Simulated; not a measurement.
**Molecular dynamics of Li3Zr8N12**

Input:

```yaml
accuracy: low
crystal:
  lattice:
    - [5.706154, -3.304435, 0.0]
    - [5.706154, 3.304435, 0.0]
    - [0.0, 0.0, 8.797214]
  atoms:
    - { symbol: Li, position: [0.6324696, 0.3675304, 0.125] }
    - { symbol: Zr, position: [0.9805882, 0.3368445, 0.375] }
    - { symbol: Zr, position: [0.6631554, 0.0194118, 0.375] }
    - { symbol: Zr, position: [0.0194118, 0.6631554, 0.125] }
    - { symbol: Zr, position: [0.3368445, 0.9805882, 0.125] }
    - { symbol: "N", position: [0.033492, 0.330611, 0.125] }
    - { symbol: "N", position: [0.669389, 0.966508, 0.125] }
    - { symbol: "N", position: [0.966508, 0.669389, 0.375] }
    - { symbol: "N", position: [0.330611, 0.033492, 0.375] }
    - { symbol: "N", position: [0.3138182, 0.6861818, 0.125] }
    - { symbol: "N", position: [0.6861818, 0.3138182, 0.375] }
    - { symbol: Li, position: [0.3675304, 0.6324696, 0.875] }
    - { symbol: Li, position: [0.6324696, 0.3675304, 0.625] }
    - { symbol: Zr, position: [0.9805882, 0.3368445, 0.875] }
    - { symbol: Zr, position: [0.6631554, 0.0194118, 0.875] }
    - { symbol: Zr, position: [0.0194118, 0.6631554, 0.625] }
    - { symbol: Zr, position: [0.3368445, 0.9805882, 0.625] }
    - { symbol: "N", position: [0.033492, 0.330611, 0.625] }
    - { symbol: "N", position: [0.669389, 0.966508, 0.625] }
    - { symbol: "N", position: [0.966508, 0.669389, 0.875] }
    - { symbol: "N", position: [0.330611, 0.033492, 0.875] }
    - { symbol: "N", position: [0.3138182, 0.6861818, 0.625] }
    - { symbol: "N", position: [0.6861818, 0.3138182, 0.875] }
basis:
  ecutwfc: 420.0
kpoints:
  mp_grid: { grid: [2, 2, 1] }
hamiltonian:
  xc: pbe
  dispersion: d3bj
scf:
  occupations: { method: fermi_dirac, width: 0.05 }
  lower_state_search: "off"
md:
  timestep: 1.5
  n_steps: 70
  ensemble: nvt_langevin
  temperature: 1200.0
  initial_velocities: maxwell_boltzmann
  seed: 377384
  friction: 0.005
```

Launched with:

```bash
$ dft run input.yaml --threads 1 --pin off --max-ram 3072MiB --backend cpu --events-out ev --progress --plain --runs-dir out
```

It starts from an unrelaxed structure (largest force component 0.83 eV/Å).

Output, in part (step lines):

```
md step     0: t =     0.00 fs  T =  1147.8 K  F+E_penalty+E_count = -38728.33611243 eV  E_kin = 3.412464 eV  (10 SCF iters)
[... lines left out ...]
```

The steps, from the saved trajectory:

| time (fs) | T (K) | potential energy less start (eV) |
| --- | --- | --- |
| 0.0 | 1148 | 0.000 |
| 3.0 | 1131 | 0.083 |
| 6.0 | 1018 | 0.401 |
| 9.0 | 822 | 0.848 |
| 12.0 | 695 | 1.270 |
| 15.0 | 613 | 1.580 |
| 18.0 | 584 | 1.774 |
| 21.0 | 550 | 1.819 |
| 24.0 | 598 | 1.799 |
| 27.0 | 645 | 1.788 |
| 30.0 | 646 | 1.864 |
| 33.0 | 647 | 2.041 |
| 36.0 | 548 | 2.270 |
| 39.0 | 496 | 2.463 |
| 42.0 | 460 | 2.555 |
| 45.0 | 481 | 2.576 |
| 48.0 | 518 | 2.528 |
| 51.0 | 579 | 2.402 |
| 54.0 | 639 | 2.257 |
| 57.0 | 688 | 2.099 |
| 60.0 | 785 | 1.964 |
| 63.0 | 855 | 1.894 |
| 66.0 | 870 | 1.959 |
| 69.0 | 814 | 2.144 |
| 72.0 | 818 | 2.326 |
| 75.0 | 877 | 2.311 |
| 78.0 | 996 | 2.061 |
| 81.0 | 1122 | 1.701 |
| 84.0 | 1288 | 1.470 |
| 87.0 | 1168 | 1.530 |
| 90.0 | 1204 | 1.833 |
| 93.0 | 1020 | 2.213 |
| 96.0 | 911 | 2.501 |
| 99.0 | 887 | 2.584 |
| 102.0 | 929 | 2.461 |
| 105.0 | 1005 | 2.287 |

The run went to its last step. The mean temperature of the second half is 22 % below the set value. A run of 0.1 ps of so small a system gives no equilibrium averages. Limits of this set-up: coarse k mesh, odd electron count without spin, low accuracy level.

Mean squared displacements from the first frame to the last, about the centre of mass: Li 0.29 Å², Zr 0.02 Å², N 0.04 Å².

Last frame:

```xyz
23
Lattice="5.7062 -3.3044 0.0000 5.7062 3.3044 0.0000 0.0000 0.0000 8.7972" Properties=species:S:1:pos:R:3
Li 5.103 -0.653 1.417
Zr 7.574 -2.127 3.352
Zr 3.918 -2.245 3.293
Zr 3.861 2.023 1.115
Zr 7.514 2.055 1.107
N 2.049 0.839 1.319
N 9.370 0.911 1.121
N 9.444 -1.002 3.174
N 2.227 -1.093 3.322
N 5.698 1.146 0.932
N 5.614 -1.363 3.209
Li 6.081 0.794 7.852
Li 5.452 -1.035 5.687
Zr 7.420 -2.180 7.507
Zr 3.917 -2.297 7.769
Zr 4.071 1.961 5.588
Zr 7.690 1.805 5.495
N 2.190 0.717 5.480
N 9.380 0.813 5.554
N 9.105 -1.071 7.747
N 2.348 -0.945 7.793
N 5.827 1.095 5.718
N 5.626 -1.212 7.680
```

The run took 7.6 min on 1 thread of Arm Neoverse V2 (shared host), peak memory 0.69 GiB.
